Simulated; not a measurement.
# CuO: altered inputs and their outcomes

The task, for CuO: alter the input in ways that users do by mistake, and trace each outcome to its cause.

Computed with an electronic-structure code (DFT PBEsol, scalar-relativistic, plane waves, PAW, unless a step's input says otherwise).

1 further run of the same task is left out (set aside as unsound or not needed). Runs told in other sessions of the task aren't counted.

## (1) Starting point

It takes space group Cccm (No. 66, orthorhombic). The conventional cell has a = 3.982 Å, b = 4.307 Å, c = 5.156 Å, α = 90.00°, β = 90.00°, γ = 90.00°. Cu (site symmetry 2/m) is surrounded by 4 O at 1.95 Å. O (site symmetry 222) is surrounded by 4 Cu at 1.95 Å.

As a file:

```xyz
4
Lattice="1.9910 -2.1536 0.0000 1.9910 2.1536 0.0000 0.0000 0.0000 5.1559" Properties=species:S:1:pos:R:3 pbc="T T T"
Cu    0.9955    1.0768    0.0000
Cu    0.9955   -1.0768    2.5780
O     1.9910    0.0000    1.2890
O     1.9910    0.0000    3.8669
```

Source of the structure: the Materials Project (structure only). It is taken as it stands there.

## (2) The base input

input.yaml reads:

```yaml
crystal:
  lattice:
    - [1.990968, -2.15355, 0.0]
    - [1.990968, 2.15355, 0.0]
    - [0.0, 0.0, 5.155928]
  atoms:
    - { symbol: Cu, position: [0.0, 0.5, 0.0] }
    - { symbol: Cu, position: [0.5, 0.0, 0.5] }
    - { symbol: O, position: [0.5, 0.5, 0.25] }
    - { symbol: O, position: [0.5, 0.5, 0.75] }
basis:
  ecutwfc: 420
kpoints:
  mp_grid: { grid: [14, 14, 8] }
hamiltonian:
  xc: pbesol
scf:
  occupations: { method: gaussian, width: 0.1 }
output:
  forces: true
  stress: true
  eigenvalues: true
  populations: true
  write_density: true
  write_potential: true
  elf: true
  volumetric_format: npy
```

It was run beforehand and gave: -3574.1289 eV/atom at zero smearing, pressure -6.05 GPa, largest force 0.000 eV/Å, no gap on the mesh, in 7 SCF cycles and 12 s.

Besides its fault, a trial may differ from the base in small things (no populations, a cap on cycles, a coarser mesh, a wider smearing) that keep it short.

## (3) Trial 1: an altered input

input.yaml reads:

```yaml
crystal:
  lattice:
    - [1.990968, -2.15355, 0.0]
    - [1.990968, 2.15355, 0.0]
    - [0.0, 0.0, 5.155928]
  atoms:
    - { symbol: Cu, position: [0.0193632819, 0.4903257266, -0.0168491994] }
    - { symbol: Cu, position: [0.4896060755, -0.0048261834, 0.5385832471] }
    - { symbol: O, position: [0.5365465112, 0.4865977151, 0.2599329184] }
    - { symbol: O, position: [0.4983721726, 0.5120607772, 0.7518266359] }
basis:
  ecutwfc: 420
kpoints:
  mp_grid: { grid: [8, 8, 4] }
hamiltonian:
  xc: pbesol
scf:
  occupations: { method: gaussian, width: 0.1 }
output:
  forces: true
  stress: true
  eigenvalues: true
relax:
  adjacent_minimum: "off"
  f_tol: 0.005
  max_steps: 1
  cell: { stress_tol: 0.05 }
```

Run with:

```bash
$ dft run input.yaml --threads 1 --pin off --max-ram 2560MiB --backend cpu --events-out ev --progress --plain --runs-dir out
```

Log:

```text
Warning: RAYON_NUM_THREADS=1 ignored (pool sized by the plan → 1); use --threads N
Engine: dft, x86_64-unknown-linux-gnu
Pseudopotentials: kind: paw
Pseudopotential: Cu, paw, valence charge 19, recommended cutoff 420 eV (normal), Cu.paw
Pseudopotential: O, paw, valence charge 6, recommended cutoff 420 eV (normal), O.paw
Functional definition: PBEsol
  exchange = pbesol_x
  correlation = pbesol_c
Crystal: 4 atoms, lattice volume = 44.214 Å³
Basis set: ecut = 420 eV, 841 PW (Γ), exchange–correlation on 40×40×72 points (8 copies of the dense FFT grid, shifted against one another)
Bands: 30, of which v1, the nominal top of the filled ones, is band 25 counted from 1 (24 counted from 0)
Symmetry: 1 space group operations
Space group: P1 (ITA 1), of the structure as read, at distance tolerance 3.5e-5 Å
k-points: 132 of 256 (time reversal used)
Non-local potential: Cu, projectors of the file, l = 0: 3, l = 1: 2, l = 2: 3, l = 3: 1
Non-local potential: O, projectors of the file, l = 0: 2, l = 1: 2, l = 2: 1
PAW form: soft (Blöchl's): semilocal exchange-correlation on the pseudo side does not see the compensation charge
PAW frozen core: Cu, regenerated for the run's functional, and the local potential with it (the file was generated under x = pbe(κ = 0.804, μ = 0.2195149727645171), c = pbe(β = 0.06672455060314922))
PAW frozen core: O, regenerated for the run's functional, and the local potential with it (the file was generated under x = pbe(κ = 0.804, μ = 0.2195149727645171), c = pbe(β = 0.06672455060314922))
PAW one-centre angular grid: Cu, 590 points (default); XC on 64 Gauss nodes
PAW one-centre angular grid: O, 110 points (default); XC on 64 Gauss nodes
Initial density: superposition of atomic densities (neutral atoms: chi_scale 0, normalization atom), corrected by the library's trained network
Initial wavefunctions: pseudopotential atomic-orbital guess
Functional: x = pbesol(κ = 0.804, μ = 0.12345679012345678), c = pbesol(β = 0.046)
SCF iter   1: F=—  HF=-14296.121769 eV  |F-HF|=—  |Δ(HF+E_count)|=         —  Δρ=1.95e-2  dr2=1.23e-1  ethr=1.77e-3  ⟨swp⟩=5.1  Hψ=13873  notcnv=0
preconditioner: auto → LDOS  [metal: Δε(μ)=0.011 eV  Ē_g=10.972 eV  σ=0.100 eV  W_gap=0.06  n_scr=16 (ndim 8)  ℏωp=32.6 eV  f_vac=0.059  D(μ)=1.62/eV (n_scr^D=16)  β→1.0]
SCF iter   2: F=—  HF=-14296.162451 eV  |F-HF|=—  |Δ(HF+E_count)|=   4.07e-2  Δρ=3.04e-2  dr2=2.19e-1  ethr=2.46e-4  ⟨swp⟩=2.2  Hψ=8900  notcnv=0  defer=46  recentre
SCF iter   3: F=—  HF=-14296.088234 eV  |F-HF|=—  |Δ(HF+E_count)|=   7.42e-2  Δρ=3.51e-3  dr2=4.06e-3  ethr=2.46e-4  ⟨swp⟩=2.0  Hψ=7540  notcnv=0  defer=46
SCF iter   4: F=—  HF=-14296.087200 eV  |F-HF|=—  |Δ(HF+E_count)|=   1.03e-3  Δρ=1.11e-3  dr2=3.74e-4  ethr=8.12e-6  ⟨swp⟩=2.1  Hψ=6789  notcnv=0  defer=43
SCF iter   5: F=—  HF=-14296.087165 eV  |F-HF|=—  |Δ(HF+E_count)|=   3.50e-5  Δρ=3.37e-4  dr2=3.44e-5  ethr=7.47e-7  ⟨swp⟩=1.8  Hψ=5099  notcnv=0  defer=43
SCF iter   6: F=—  HF=-14296.087133 eV  |F-HF|=—  |Δ(HF+E_count)|=   3.12e-5  Δρ=8.73e-5  dr2=1.90e-6  ethr=6.88e-8  ⟨swp⟩=2.2  Hψ=5493  notcnv=0  defer=43
SCF iter   7: F=—  HF=-14296.087132 eV  |F-HF|=—  |Δ(HF+E_count)|=   1.27e-6  Δρ=5.23e-5  dr2=8.02e-7  ethr=3.81e-9  ⟨swp⟩=2.2  Hψ=5674  notcnv=0  defer=43
SCF iter   8: F=—  HF=-14296.087132 eV  |F-HF|=—  |Δ(HF+E_count)|=   7.20e-8  Δρ=6.11e-6  dr2=8.04e-9  ethr=1.60e-9  ⟨swp⟩=2.0  Hψ=5141  notcnv=0  defer=43
SCF iter   9: F=—  HF=-14296.087132 eV  |F-HF|=—  |Δ(HF+E_count)|=   5.79e-9  Δρ=3.50e-6  dr2=3.90e-9  ethr=1.61e-11  ⟨swp⟩=2.6  Hψ=6489  notcnv=0  defer=43
SCF iter  10: F=—  HF=-14296.087132 eV  |F-HF|=—  |Δ(HF+E_count)|=  2.55e-10  Δρ=1.16e-6  dr2=4.47e-10  ethr=7.80e-12  ⟨swp⟩=1.0  Hψ=3917  notcnv=0  defer=43
SCF iter  11: F=-14296.087132 eV  HF=-14296.087132 eV  |F-HF|=2.00e-11  |Δ(HF+E_count)|=  2.36e-11  Δρ=2.31e-7  dr2=1.89e-11  ethr=1.00e-12  ⟨swp⟩=4.2  Hψ=14638  notcnv=0
SCF 1 converged in 11 iterations: F = -14296.087132 eV  dr2 = 1.89e-11
relax step   1: F+E_penalty+E_count = -14296.08713214 eV  Δ(F+E_penalty+E_count) = +0.000e0 eV  max|allowed force component| = 3.050e0 eV/Å  Δτ_max = 0.0000 Å  P = -2.267 GPa  Ω = 44.214 Å³  (11 SCF iters, accepted)
Step failed. What follows is not a result of the run: it is the report of the last solve that finished, which converged after 11 SCF iterations.
Free energy (F): -14296.087132 eV
Harris-Foulkes:  -14296.087132 eV  (|F-HF|=2.00e-11)
Internal energy: -14296.078867 eV  (E = F + TS)
E sigma→0 (E₀):  -14296.083000 eV
Entropy (-TS):   -0.008265 eV (-2.066 meV/atom)
Fermi energy:    10.699453 eV
--- Per-component energies (eV) ---
  E_band       = -933.960566
  E_kinetic    = 940.529154
  E_local      = -10256.634852  (includes V_loc(G=0)·N_el)
  E_nonlocal   = 880.481431
  E_hartree    = 4438.120111
  E_xc         = -320.128502
  E_vxc        = -412.999943  (∫ρ·V_xc dr)
  E_paw        = -3552.817337  (= ΣΔE_a)
  E_vpaw       = -961.581840  (= ΣTr[D̂ρ^β])
  E_aug_tail   = 0.005175  (compensation charges beyond the density's cutoff)
  E_ewald      = -6426.117028
  E_core_change = 0.482980  (= ΣΔE_core)
  E_smearing   = -0.008265  (= −TS)
  E_closure    = -0.000000  (closes the sum)
  Σ components = -14296.087132   (vs F -14296.087132, Δ=0.00e0)
--- Forces (eV/Å), atoms counted from 1 ---
  atom   1  Cu    -0.29997149     0.42826091     2.27451715
  atom   2  Cu     0.71405219     0.13695223    -3.04956264
  atom   3  O     -0.23154144     0.20585608    -0.11778933
  atom   4  O     -0.18253927    -0.77106921     0.89283542
  max |Σ_I F_I| component: 6.01e-7 eV/Å
--- Stress (GPa, compression-positive) ---
       -0.268216       2.319242      -2.886039
        2.319242      -1.423178      -0.432810
       -2.886039      -0.432810      -5.109168
  P = ⅓ Tr σ = -2.2669 GPa (-22.669 kbar)
--- Band table (eV; the first three rows and the last of 132) ---
  k-point 0: bands = ["-101.7955", "-101.6882", "-59.4818", "-59.3863", "-59.3616", "-59.2601", "-59.0882", "-59.0139", "-9.5505", "-7.3155", "2.3389", "4.4863", "4.8784", "6.8149", "7.3078", "7.5889", "7.7108", "7.7594", "7.9024", "8.2408", "8.2816", "8.3165", "8.4285", "9.3340", "11.2493", "11.4467", "12.0850", "16.7110", "17.9025", "23.7048"]
  k-point 1: bands = ["-101.7955", "-101.6882", "-59.4818", "-59.3863", "-59.3617", "-59.2601", "-59.0883", "-59.0140", "-9.4768", "-7.4574", "2.8657", "4.4926", "4.8787", "6.5676", "6.9789", "7.2806", "7.4057", "7.4577", "8.0655", "8.2459", "8.3914", "8.7423", "8.8324", "9.0981", "11.0200", "11.2213", "12.8338", "15.5184", "19.5817", "23.8224"]
  k-point 2: bands = ["-101.7955", "-101.6882", "-59.4818", "-59.3862", "-59.3618", "-59.2602", "-59.0883", "-59.0140", "-9.3933", "-7.6065", "3.7027", "4.4993", "4.8797", "5.4899", "7.0262", "7.1945", "7.2746", "7.3506", "8.0681", "8.2494", "8.3865", "8.9168", "9.1970", "9.2365", "10.7308", "10.9067", "13.9498", "14.3497", "21.5554", "22.8210"]
  k-point 131: bands = ["-101.7944", "-101.6871", "-59.4918", "-59.3862", "-59.3693", "-59.2622", "-59.0971", "-59.0228", "-8.6256", "-6.8071", "3.6988", "4.0310", "4.8272", "5.5993", "5.7058", "5.9689", "7.5250", "7.9856", "8.1030", "8.3319", "8.8746", "8.9108", "9.2267", "9.3056", "9.6526", "10.5240", "13.9921", "15.2999", "20.3770", "20.8571"]
End of that report.
Error: variable-cell relaxation did not converge after 1 steps: max|allowed force component| = 3.05e0 eV/Å (threshold 5.0e-3), largest principal stress residual = 6.55e0 GPa on the free part of the cell (threshold 5.0e-2). Raise `relax.max_steps` over both its present limit and 1, loosen the thresholds, or start from a cell closer to the target (`relax.cell.p_target` or `relax.cell.sigma_target`). Where this run's directory can be resumed (`checkpoint.write`), a resume goes on for up to `relax.max_steps` more
```

Run time: 11 s. Hardware: 1 thread of Oxide Virtual Turin-like (Zen 5), shared host; peak memory 0.45 GiB.

Cause: The run did not converge. The fault is a relaxation cut at too few steps. Forces or stress still stood over their tolerances at the last step allowed. The cure is more steps.

[end of part 1 of 2]
